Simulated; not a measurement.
# SnO: ab initio molecular dynamics

Aim: for SnO, run short molecular dynamics at set temperatures.

Method: DFT PBE+D3(BJ), scalar-relativistic, plane waves, PAW.

**1. The starting structure**

It takes space group Pmn2_1 (No. 31, orthorhombic). The conventional cell has a = 3.355 Å, b = 5.674 Å, c = 4.222 Å, α = 90.00°, β = 90.00°, γ = 90.00°. Sn (site symmetry m) is surrounded by 3 O at 2.15 to 2.16 Å. O (site symmetry m) has 3 Sn at 2.15 to 2.16 Å as nearest neighbours.

Structure file:

```xyz
16
Lattice="0.0000 -5.6741 4.2220 0.0000 5.6741 4.2220 -6.7100 0.0000 -4.2220" Properties=species:S:1:pos:R:3 pbc="T T T"
Sn   -3.3550    1.3159    2.1665
Sn   -3.3550   -4.3582    2.1665
Sn    0.0000    1.3159    2.1665
Sn    0.0000    1.3159    6.3884
Sn   -1.6775   -1.3159    4.2775
Sn   -1.6775   -1.3159    0.0555
Sn   -5.0325   -1.3159    0.0555
Sn   -5.0325   -1.3159    4.2775
O    -3.3550   -0.6171   -1.1110
O    -3.3550   -0.6171    3.1110
O     0.0000   -0.6171    7.3330
O     0.0000   -0.6171    3.1110
O    -1.6775    0.6171    1.0000
O    -1.6775    0.6171    5.2220
O    -5.0325   -5.0570    1.0000
O    -5.0325    0.6171    1.0000
```

It goes back to an entry of the Materials Project, which need not be the stable form.

The cell is taken as given, not relaxed at this level.

**2. The perfect supercell on the trajectory's mesh**

input.yaml

```yaml
crystal:
  lattice:
    - [0.0, -5.674104, 4.22197]
    - [0.0, 5.674104, 4.22197]
    - [-6.71001, 0.0, -4.22197]
  atoms:
    - { symbol: Sn, position: [0.3906175, 0.6225265, 0.5] }
    - { symbol: Sn, position: [0.8906175, 0.1225265, 0.5] }
    - { symbol: Sn, position: [0.1406175, 0.3725265, 0.0] }
    - { symbol: Sn, position: [0.6406175, 0.8725265, 0.0] }
    - { symbol: Sn, position: [0.7475265, 0.5156175, 0.25] }
    - { symbol: Sn, position: [0.2475265, 0.0156175, 0.25] }
    - { symbol: Sn, position: [0.4975265, 0.2656175, 0.75] }
    - { symbol: Sn, position: [0.9975265, 0.7656175, 0.75] }
    - { symbol: O, position: [0.1728035, 0.0640535, 0.5] }
    - { symbol: O, position: [0.6728035, 0.5640535, 0.5] }
    - { symbol: O, position: [0.9228035, 0.8140535, 0.0] }
    - { symbol: O, position: [0.4228035, 0.3140535, 0.0] }
    - { symbol: O, position: [0.1890535, 0.2978035, 0.25] }
    - { symbol: O, position: [0.6890535, 0.7978035, 0.25] }
    - { symbol: O, position: [0.9390535, 0.0478035, 0.75] }
    - { symbol: O, position: [0.4390535, 0.5478035, 0.75] }
  symmetry: { detect: false }
basis:
  ecutwfc: 420
kpoints:
  mp_grid: { grid: [2, 2, 2], shift: [0.5, 0.5, 0.5] }
hamiltonian:
  xc: pbe
  dispersion: d3bj
scf:
  occupations: { method: gaussian, width: 0.1 }
output:
  forces: true
  stress: true
  eigenvalues: true
```

The run is started by

```console
$ dft run input.yaml --threads 4 --pin off --max-ram 5120MiB --backend cpu --events-out ev --progress --plain --runs-dir out
```

The program printed:

```text
Warning: RAYON_NUM_THREADS=4 ignored (pool sized by the plan → 4); use --threads N
Engine: dft, aarch64-unknown-linux-gnu
Pseudopotentials: kind: paw
Pseudopotential: Sn, paw, valence charge 14, recommended cutoff 420 eV (normal), Sn.paw
Pseudopotential: O, paw, valence charge 6, recommended cutoff 420 eV (normal), O.paw
Functional definition: PBE
  parameter kappa = 0.804
  parameter beta = 0.06672455060314922
  exchange = pbe_x(kappa = kappa, mu = beta*pi^2/3)
  correlation = pbe_c(beta = beta)
Crystal: 16 atoms, lattice volume = 321.489 Å³
Basis set: ecut = 420 eV, 6283 PW (Γ), exchange–correlation on 96×96×108 points (8 copies of the dense FFT grid, shifted against one another)
Bands: 96, of which v1, the nominal top of the filled ones, is band 80 counted from 1 (79 counted from 0)
Symmetry: 1 space group operations
k-points: 4 of 8 (time reversal used)
Non-local potential: Sn, projectors of the file, l = 0: 2, l = 1: 2, l = 2: 2, l = 3: 2
Non-local potential: O, projectors of the file, l = 0: 2, l = 1: 2, l = 2: 1
PAW form: soft (Blöchl's): semilocal exchange-correlation on the pseudo side does not see the compensation charge
PAW one-centre angular grid: Sn, 590 points (default); XC on 64 Gauss nodes
PAW one-centre angular grid: O, 110 points (default); XC on 64 Gauss nodes
Initial density: superposition of atomic densities (neutral atoms: chi_scale 0, normalization atom), corrected by the library's trained network
Initial wavefunctions: pseudopotential atomic-orbital guess
Functional: x = pbe(κ = 0.804, μ = 0.2195149727645171), c = pbe(β = 0.06672455060314922)
SCF iter   1: F=—  HF=-52735.871114 eV  |F-HF|=—  |Δ(HF+E_count)|=         —  Δρ=2.04e-3  dr2=2.13e-2  ethr=1.77e-3  ⟨swp⟩=6.0  Hψ=1467  notcnv=0
preconditioner: auto → Resta (q_TF=auto, 2.429 Å⁻¹)  ε∞=3.2  [insulator: Δε(μ)=2.368 eV  Ē_g=17.657 eV  σ=0.100 eV  W_gap=1.00  n_scr=82 (ndim 8)  ℏωp=26.2 eV  f_vac=0.007  D(μ)=0.00/eV (n_scr^D=0)  ε∞_Penn≈3.2]
SCF iter   2: F=—  HF=-52735.873055 eV  |F-HF|=—  |Δ(HF+E_count)|=   1.94e-3  Δρ=8.68e-4  dr2=3.13e-3  ethr=1.33e-5  ⟨swp⟩=2.0  Hψ=604  notcnv=0
SCF iter   3: F=—  HF=-52735.874006 eV  |F-HF|=—  |Δ(HF+E_count)|=   9.51e-4  Δρ=2.80e-4  dr2=3.57e-4  ethr=1.96e-6  ⟨swp⟩=2.0  Hψ=473  notcnv=0
automatic band count: iteration 3 solves 93 bands in place of 96: the levels show a gap, and the empty bands left out lie too high to hold charge; the band table lists the bands solved (type scf.n_extra_bands for more)
SCF iter   4: F=—  HF=-52735.874186 eV  |F-HF|=—  |Δ(HF+E_count)|=   1.80e-4  Δρ=6.94e-5  dr2=1.64e-5  ethr=2.23e-7  ⟨swp⟩=2.0  Hψ=531  notcnv=0
SCF iter   5: F=—  HF=-52735.874117 eV  |F-HF|=—  |Δ(HF+E_count)|=   6.92e-5  Δρ=1.64e-5  dr2=9.71e-7  ethr=1.03e-8  ⟨swp⟩=2.2  Hψ=589  notcnv=0
SCF iter   6: F=-52735.874118 eV  HF=-52735.874118 eV  |F-HF|=4.96e-8  |Δ(HF+E_count)|=   7.71e-7  Δρ=5.99e-6  dr2=9.66e-8  ethr=6.25e-11  ⟨swp⟩=10.5  Hψ=1794  notcnv=0
SCF 1 converged in 6 iterations: F = -52735.874118 eV  dr2 = 9.66e-8
SCF converged after 6 iterations
Free energy (F): -52735.874118 eV
Harris-Foulkes:  -52735.874118 eV  (|F-HF|=4.96e-8)
Internal energy: -52735.874118 eV  (E = F + TS)
E sigma→0 (E₀):  -52735.874118 eV
Fermi energy:    8.045674 eV
--- Per-component energies (eV) ---
  E_band       = -1018.936441
  E_kinetic    = 2882.980879
  E_local      = -12082.336358  (includes V_loc(G=0)·N_el)
  E_nonlocal   = 127.085142
  E_hartree    = 6345.344294
  E_xc         = -3647.830782
  E_vxc        = -1516.294201  (∫ρ·V_xc dr)
  E_paw        = -34351.309303  (= ΣΔE_a)
  E_vpaw       = -3121.077351  (= ΣTr[D̂ρ^β])
  E_aug_tail   = 0.019283  (compensation charges beyond the density's cutoff)
  E_ewald      = -12006.528696
  E_disp       = -3.298576  (pairwise vdW)
  E_smearing   = -0.000000  (= −TS)
  E_closure    = -0.000000  (closes the sum)
  Σ components = -52735.874118   (vs F -52735.874118, Δ=0.00e0)
--- Forces (eV/Å), atoms counted from 1 ---
  atom   1  Sn     0.00000096    -0.08500025    -0.03871449
  atom   2  Sn     0.00000228    -0.08499866    -0.03871595
  atom   3  Sn    -0.00000483    -0.08500273    -0.03870986
  atom   4  Sn    -0.00000070    -0.08499907    -0.03872126
  atom   5  Sn     0.00000048     0.08500109    -0.03871811
  atom   6  Sn    -0.00000044     0.08499960    -0.03871602
  atom   7  Sn     0.00000126     0.08500113    -0.03871738
  atom   8  Sn    -0.00000133     0.08500000    -0.03871580
  atom   9  O      0.00000047     0.09671517     0.03873084
  atom  10  O     -0.00000026     0.09671626     0.03873108
  atom  11  O     -0.00000031     0.09671721     0.03873234
  atom  12  O     -0.00000018     0.09671584     0.03873233
  atom  13  O     -0.00000044    -0.09671748     0.03873284
  atom  14  O      0.00000016    -0.09671755     0.03873286
  atom  15  O     -0.00000083    -0.09671647     0.03873515
  atom  16  O      0.00000002    -0.09671816     0.03873527
  max |Σ_I F_I| component: 1.34e-4 eV/Å
--- Stress (GPa, compression-positive) ---
       -1.473443       0.000000       0.000001
        0.000000      -1.348005      -0.000007
        0.000001      -0.000007      -1.417490
  P = ⅓ Tr σ = -1.4130 GPa (-14.130 kbar)
--- Band table (eV) ---
  k-point 0: bands = ["-13.8844", "-13.8844", "-13.8831", "-13.8831", "-13.8774", "-13.7288", "-13.7288", "-13.6594", "-13.5061", "-13.5061", "-13.5008", "-13.4980", "-13.4980", "-13.4915", "-13.4884", "-13.4884", "-13.4775", "-13.4679", "-13.4679", "-13.4631", "-13.4490", "-13.4490", "-13.4332", "-13.4332", "-13.4266", "-13.4266", "-13.4187", "-13.4187", "-13.3989", "-13.3989", "-13.3963", "-13.3879", "-13.3805", "-13.3805", "-13.3794", "-13.3672", "-13.3599", "-13.3599", "-13.3405", "-13.3405", "-11.1458", "-10.7222", "-10.7222", "-10.0145", "-10.0145", "-9.9785", "-9.8581", "-9.8581", "-0.5364", "0.0598", "0.0598", "0.1393", "0.1393", "1.0404", "1.0404", "1.5489", "2.6955", "2.6955", "2.9319", "2.9319", "3.0844", "3.0844", "3.6589", "3.7301", "4.2532", "4.4449", "4.4449", "4.4551", "4.4551", "4.5283", "4.6470", "4.6470", "5.3096", "5.3096", "5.8704", "5.9986", "6.6726", "6.6726", "6.6734", "6.6735", "9.2638", "9.2638", "9.2787", "10.2600", "10.4526", "10.4526", "11.4162", "11.4162", "11.7796", "11.7796", "12.2023", "12.2023", "12.4138"]
  k-point 1: bands = ["-13.8862", "-13.8862", "-13.8827", "-13.8809", "-13.8809", "-13.7252", "-13.7252", "-13.6557", "-13.5109", "-13.5109", "-13.5054", "-13.4955", "-13.4955", "-13.4938", "-13.4938", "-13.4928", "-13.4740", "-13.4638", "-13.4638", "-13.4560", "-13.4499", "-13.4499", "-13.4310", "-13.4310", "-13.4225", "-13.4225", "-13.4157", "-13.4157", "-13.4049", "-13.4049", "-13.4047", "-13.3947", "-13.3762", "-13.3762", "-13.3729", "-13.3667", "-13.3667", "-13.3626", "-13.3406", "-13.3406", "-11.1589", "-10.7111", "-10.7111", "-10.0154", "-10.0154", "-9.9705", "-9.8656", "-9.8656", "-0.2807", "-0.2807", "-0.0418", "0.1837", "0.1837", "1.2353", "1.2353", "1.2496", "2.5678", "2.5678", "2.9745", "2.9745", "3.1064", "3.3576", "3.3576", "3.7063", "4.1093", "4.4774", "4.4774", "4.5431", "4.5768", "4.5768", "4.6475", "4.6475", "5.6154", "6.0138", "6.0138", "6.1144", "6.1144", "6.3249", "6.3249", "6.4038", "9.8129", "9.8129", "9.8978", "10.3058", "10.3058", "10.5889", "10.8170", "10.8170", "10.9919", "10.9919", "11.9466", "11.9466", "12.0301"]
  k-point 2: bands = ["-13.9087", "-13.9009", "-13.8711", "-13.8711", "-13.7987", "-13.7845", "-13.7845", "-13.5926", "-13.5307", "-13.5059", "-13.5059", "-13.5052", "-13.5006", "-13.5006", "-13.4843", "-13.4732", "-13.4728", "-13.4708", "-13.4708", "-13.4513", "-13.4442", "-13.4370", "-13.4349", "-13.4349", "-13.4325", "-13.4280", "-13.4128", "-13.4128", "-13.4090", "-13.4007", "-13.3909", "-13.3909", "-13.3821", "-13.3768", "-13.3768", "-13.3675", "-13.3575", "-13.3521", "-13.3521", "-13.3483", "-11.2756", "-10.4682", "-10.4682", "-10.4616", "-10.0650", "-10.0650", "-9.7917", "-9.7222", "-0.4524", "-0.1613", "0.2411", "0.2412", "0.3785", "0.3785", "0.8259", "2.1776", "2.7632", "2.9126", "2.9126", "2.9217", "3.0623", "3.2752", "3.4657", "3.4657", "3.8405", "4.3909", "4.4138", "4.4138", "4.6050", "4.6050", "4.7400", "4.8760", "5.3171", "5.6736", "5.7727", "5.7727", "6.3222", "6.3222", "6.7994", "6.8567", "9.2347", "9.8644", "9.8644", "9.8728", "9.8728", "10.3121", "10.7028", "11.2798", "11.7975", "11.7975", "12.2682", "12.5248", "13.0493"]
  k-point 3: bands = ["-13.9087", "-13.9009", "-13.8711", "-13.8711", "-13.7987", "-13.7845", "-13.7845", "-13.5926", "-13.5307", "-13.5059", "-13.5059", "-13.5052", "-13.5006", "-13.5006", "-13.4843", "-13.4732", "-13.4728", "-13.4708", "-13.4708", "-13.4513", "-13.4442", "-13.4370", "-13.4349", "-13.4349", "-13.4325", "-13.4280", "-13.4128", "-13.4128", "-13.4090", "-13.4007", "-13.3909", "-13.3909", "-13.3821", "-13.3768", "-13.3768", "-13.3675", "-13.3575", "-13.3521", "-13.3521", "-13.3483", "-11.2756", "-10.4682", "-10.4682", "-10.4616", "-10.0650", "-10.0650", "-9.7917", "-9.7222", "-0.4524", "-0.1613", "0.2411", "0.2412", "0.3785", "0.3785", "0.8259", "2.1776", "2.7632", "2.9126", "2.9126", "2.9217", "3.0623", "3.2752", "3.4657", "3.4657", "3.8405", "4.3909", "4.4138", "4.4138", "4.6050", "4.6050", "4.7400", "4.8760", "5.3171", "5.6736", "5.7727", "5.7727", "6.3222", "6.3222", "6.7994", "6.8567", "9.2347", "9.8644", "9.8644", "9.8728", "9.8728", "10.3121", "10.7028", "11.2798", "11.7975", "11.7975", "12.2682", "12.5248", "13.0493"]
```

Run time: 6.1 s. Hardware: 4 threads of Arm Neoverse N1, shared host; peak memory 0.92 GiB.

**3. Dynamics at 1200 K**

30 steps of 8 fs with no thermostat (constant energy), velocities drawn for 1200 K, at 1.04 times the reference volume.

input.yaml, as its differences from that of step 2:

```diff
@@ -2,5 +2,5 @@
   lattice:
-    - [0.0, -5.674104, 4.22197]
-    - [0.0, 5.674104, 4.22197]
-    - [-6.71001, 0.0, -4.22197]
+    - [0.0, -5.7487718259, 4.2775286081]
+    - [0.0, 5.7487718259, 4.2775286081]
+    - [-6.7983097312, 0.0, -4.2775286081]
   atoms:
@@ -22,3 +22,2 @@
     - { symbol: O, position: [0.4390535, 0.5478035, 0.75] }
-  symmetry: { detect: false }
 basis:
@@ -31,3 +30,5 @@
 scf:
-  occupations: { method: gaussian, width: 0.1 }
+  occupations: { method: fermi_dirac, width: 0.1034 }
+  lower_state_search: "off"
+  convergence: { dr2_threshold: 1.0e-07 }
 output:
@@ -35,2 +36,8 @@
   stress: true
-  eigenvalues: true
+md:
+  timestep: 8.0
+  n_steps: 30
+  ensemble: nve
+  temperature: 1200.0
+  initial_velocities: maxwell_boltzmann
+  seed: 7718
```

The run is started by

```console
$ dft run input.yaml --threads 4 --pin off --max-ram 5120MiB --backend cpu --events-out ev --progress --plain --runs-dir out
```

The program printed:

```text
Warning: md: disabling space-group detection — thermal motion breaks the input geometry's symmetry, so no spatial operation reduces the k-mesh or symmetrises the density; time reversal is kept, so that k and −k are solved as one point where they differ and the mesh holds both, and exact exchange and, on two spinor components, a DFT+U term hold to it where the run has them: on two components no moment then forms, and a state that bears one, which a typed moment (crystal.atoms[].spin; refused beside efield: under a hybrid functional) reaches, can lie lower, under hf by electronvolts; crystal.symmetry.detect: false (a key that needs symmetry detection or time reversal refuses this as the deck is read) with time_reversal: false beside it drops time reversal too
Warning: output.stress: scf.convergence.dr2_threshold = 1e-7 eV (the SCF's general default) is looser than the 1.6e-9 eV advised for a printed stress (1e-10 eV for each atom of the cell: 16). What an SCF threshold leaves in a stress goes as its square root, and in the free energy as the threshold itself, and one threshold admits the most on a small cell: of the crystals measured, under no hybrid functional and no lock of the moments, on runs that ended without the residual-converged pass, on stresses that held no estimate of that error, the worst erred by over 100 MPa in a component at 1e-7 eV an atom and by under 5 at 1e-10. Set scf.convergence.dr2_threshold to 1.6e-9 eV or tighter. The threshold is an SCF's pass mark: one that does not reach it within its budget of iterations ends unconverged, or closes short of it on a stop that the run arms, and scf.convergence.dr2_threshold's page says what that costs each kind of run
Warning: RAYON_NUM_THREADS=4 ignored (pool sized by the plan → 4); use --threads N
[... 9 set-up lines as earlier in the session ...]
Crystal: 16 atoms, lattice volume = 334.348 Å³
Basis set: ecut = 420 eV, 6511 PW (Γ), exchange–correlation on 96×96×108 points (8 copies of the dense FFT grid, shifted against one another)
Bands: 96, of which v1, the nominal top of the filled ones, is band 80 counted from 1 (79 counted from 0)
[... 1 set-up line as earlier in the session ...]
k-points: 4 of 8 (time reversal used)
[... 8 set-up lines as earlier in the session ...]
SCF iter   1: F=—  HF=-52735.652086 eV  |F-HF|=—  |Δ(HF+E_count)|=         —  Δρ=2.01e-3  dr2=2.26e-2  ethr=1.77e-3  ⟨swp⟩=6.0  Hψ=1465  notcnv=0
preconditioner: auto → Resta (q_TF=auto, 2.413 Å⁻¹)  ε∞=3.2  [insulator: Δε(μ)=2.369 eV  Ē_g=17.468 eV  σ=0.103 eV  W_gap=1.00  n_scr=82 (ndim 8)  ℏωp=25.7 eV  f_vac=0.018  D(μ)=0.00/eV (n_scr^D=0)  ε∞_Penn≈3.2]
SCF iter   2: F=—  HF=-52735.654148 eV  |F-HF|=—  |Δ(HF+E_count)|=   2.06e-3  Δρ=1.36e-3  dr2=5.34e-3  ethr=1.42e-5  ⟨swp⟩=2.0  Hψ=604  notcnv=0
SCF iter   3: F=—  HF=-52735.654169 eV  |F-HF|=—  |Δ(HF+E_count)|=   2.06e-5  Δρ=5.51e-4  dr2=1.33e-3  ethr=3.34e-6  ⟨swp⟩=2.0  Hψ=501  notcnv=0
SCF iter   4: F=—  HF=-52735.654595 eV  |F-HF|=—  |Δ(HF+E_count)|=   4.27e-4  Δρ=2.48e-4  dr2=3.84e-4  ethr=8.34e-7  ⟨swp⟩=2.5  Hψ=447  notcnv=0
SCF iter   5: F=—  HF=-52735.654718 eV  |F-HF|=—  |Δ(HF+E_count)|=   1.22e-4  Δρ=6.70e-5  dr2=3.01e-5  ethr=2.40e-7  ⟨swp⟩=2.0  Hψ=502  notcnv=0
SCF iter   6: F=—  HF=-52735.654731 eV  |F-HF|=—  |Δ(HF+E_count)|=   1.32e-5  Δρ=1.51e-5  dr2=9.77e-7  ethr=1.88e-8  ⟨swp⟩=2.0  Hψ=522  notcnv=0
SCF iter   7: F=—  HF=-52735.654732 eV  |F-HF|=—  |Δ(HF+E_count)|=   8.96e-7  Δρ=1.86e-5  dr2=1.13e-6  ethr=6.11e-10  ⟨swp⟩=3.5  Hψ=784  notcnv=0
SCF iter   8: F=-52735.654732 eV  HF=-52735.654732 eV  |F-HF|=5.17e-9  |Δ(HF+E_count)|=   1.79e-7  Δρ=2.35e-6  dr2=1.97e-8  ethr=6.25e-11  ⟨swp⟩=4.0  Hψ=1463  notcnv=0
SCF 1 converged in 8 iterations: F = -52735.654732 eV  dr2 = 1.97e-8
md step     0: t =     0.00 fs  T =  1200.0 K  F+E_penalty+E_count = -52735.65473152 eV  E_kin = 2.326680 eV  conserved = -52733.32805154 eV  P_inst = -3.1978 GPa  (8 SCF iters)
Initial density: handed on by an earlier stage of this run
Initial wavefunctions: those handed on with the density
iter 1 solved again at ethr=1.18e-4 eV; its pass at ethr=3.10e-3 eV (dr2=1.88e-1 eV) is discarded
SCF iter   1: F=—  HF=-52735.406525 eV  |F-HF|=—  |Δ(HF+E_count)|=         —  Δρ=9.82e-3  dr2=1.88e-1  ethr=1.18e-4  ⟨swp⟩=1.0  Hψ=2482  notcnv=0
preconditioner: auto → Resta (q_TF=auto, 2.413 Å⁻¹)  ε∞=3.2  [insulator: Δε(μ)=2.321 eV  Ē_g=17.457 eV  σ=0.103 eV  W_gap=1.00  n_scr=82 (ndim 8)  ℏωp=25.7 eV  f_vac=0.016  D(μ)=0.00/eV (n_scr^D=0)  ε∞_Penn≈3.2]
SCF iter   2: F=—  HF=-52735.382429 eV  |F-HF|=—  |Δ(HF+E_count)|=   2.41e-2  Δρ=4.97e-3  dr2=4.19e-2  ethr=1.17e-4  ⟨swp⟩=3.0  Hψ=710  notcnv=0
SCF iter   3: F=—  HF=-52735.384468 eV  |F-HF|=—  |Δ(HF+E_count)|=   2.04e-3  Δρ=3.06e-3  dr2=2.97e-2  ethr=2.62e-5  ⟨swp⟩=2.0  Hψ=544  notcnv=0
SCF iter   4: F=—  HF=-52735.379697 eV  |F-HF|=—  |Δ(HF+E_count)|=   4.77e-3  Δρ=5.61e-4  dr2=1.10e-3  ethr=1.86e-5  ⟨swp⟩=2.0  Hψ=483  notcnv=0
SCF iter   5: F=—  HF=-52735.379765 eV  |F-HF|=—  |Δ(HF+E_count)|=   6.81e-5  Δρ=1.51e-4  dr2=6.53e-5  ethr=6.87e-7  ⟨swp⟩=2.0  Hψ=503  notcnv=0
SCF iter   6: F=—  HF=-52735.379826 eV  |F-HF|=—  |Δ(HF+E_count)|=   6.02e-5  Δρ=1.07e-4  dr2=3.71e-5  ethr=4.08e-8  ⟨swp⟩=2.0  Hψ=544  notcnv=0
SCF iter   7: F=—  HF=-52735.379822 eV  |F-HF|=—  |Δ(HF+E_count)|=   3.28e-6  Δρ=3.22e-5  dr2=3.06e-6  ethr=2.32e-8  ⟨swp⟩=2.0  Hψ=526  notcnv=0
SCF iter   8: F=—  HF=-52735.379824 eV  |F-HF|=—  |Δ(HF+E_count)|=   1.71e-6  Δρ=9.97e-6  dr2=3.38e-7  ethr=1.91e-9  ⟨swp⟩=2.0  Hψ=514  notcnv=0
SCF iter   9: F=-52735.379824 eV  HF=-52735.379824 eV  |F-HF|=3.25e-8  |Δ(HF+E_count)|=   1.20e-7  Δρ=5.21e-6  dr2=8.67e-8  ethr=6.25e-11  ⟨swp⟩=5.0  Hψ=1320  notcnv=0
SCF 2 converged in 9 iterations: F = -52735.379824 eV  dr2 = 8.67e-8
md step     1: t =     8.00 fs  T =  1070.1 K  F+E_penalty+E_count = -52735.37982403 eV  E_kin = 2.074843 eV  conserved = -52733.30498132 eV  P_inst = -2.9381 GPa  (9 SCF iters, 3 dispersion substeps)
iter 1 solved again at ethr=8.20e-5 eV; its pass at ethr=3.10e-3 eV (dr2=1.31e-1 eV) is discarded
SCF iter   1: F=—  HF=-52734.862189 eV  |F-HF|=—  |Δ(HF+E_count)|=         —  Δρ=8.35e-3  dr2=1.31e-1  ethr=8.20e-5  ⟨swp⟩=1.0  Hψ=2496  notcnv=0
preconditioner: auto → Resta (q_TF=auto, 2.413 Å⁻¹)  ε∞=3.2  [insulator: Δε(μ)=2.224 eV  Ē_g=17.438 eV  σ=0.103 eV  W_gap=1.00  n_scr=82 (ndim 8)  ℏωp=25.7 eV  f_vac=0.018  D(μ)=0.00/eV (n_scr^D=0)  ε∞_Penn≈3.2]
SCF iter   2: F=—  HF=-52734.844283 eV  |F-HF|=—  |Δ(HF+E_count)|=   1.79e-2  Δρ=4.18e-3  dr2=2.86e-2  ethr=8.19e-5  ⟨swp⟩=3.0  Hψ=722  notcnv=0
SCF iter   3: F=—  HF=-52734.845430 eV  |F-HF|=—  |Δ(HF+E_count)|=   1.15e-3  Δρ=2.50e-3  dr2=1.90e-2  ethr=1.78e-5  ⟨swp⟩=2.0  Hψ=544  notcnv=0
```

(Continued in part 2 of 2.)
